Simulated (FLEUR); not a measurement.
**Fe2Ge: equation of state with PBEsol**

Fe2Ge:

```
Ge Fe
1.0
     4.16363    0.00000    0.00000
    -2.08182    3.60581    0.00000
     0.00000    0.00000    2.62647
Ge Fe
1 2
Cartesian
  0.0000 0.0000 0.0000
  0.0000 2.4039 1.3132
  2.0818 1.2019 1.3132
```

The cell comes from a database or a generator and needn't be the stable form of this composition.

```
Program             : FLEUR MaX-R8.1 (later development tree)
Task                : equation of state
Functional          : PBEsol
Potentials or basis : all-electron
Basis               : FLAPW
Kmax                : 4.8 1/bohr
k mesh              : 7 × 7 × 10
Occupations         : fermi-dirac, width 0.05 eV
Spin                : collinear spin, program default start
```

```yaml
Equilibrium_volume: "12.29 Å³/atom (rough: see the caveat)"
Bulk_modulus_at_fixed_shape_and_positions: 106 GPa (rough)
```

Energy against volume, from the lowest point:
| volume (Å³/atom) | energy (meV/atom) |
| --- | --- |
| 12.355 | 0.00 |
| 12.618 | 2.89 |
| 12.881 | 9.01 |
| 13.144 | 18.79 |
| 13.407 | 32.04 |
| 13.670 | 48.46 |
| 13.933 | 67.80 |

Caveat: the fit is doubtful: noisy points or a state that changes with volume; the minimum lies near or beyond the end of the volumes run; the cell was scaled at fixed shape and fractional positions, which overstates the stiffness of a crystal with free parameters, most of all of layers and chains.
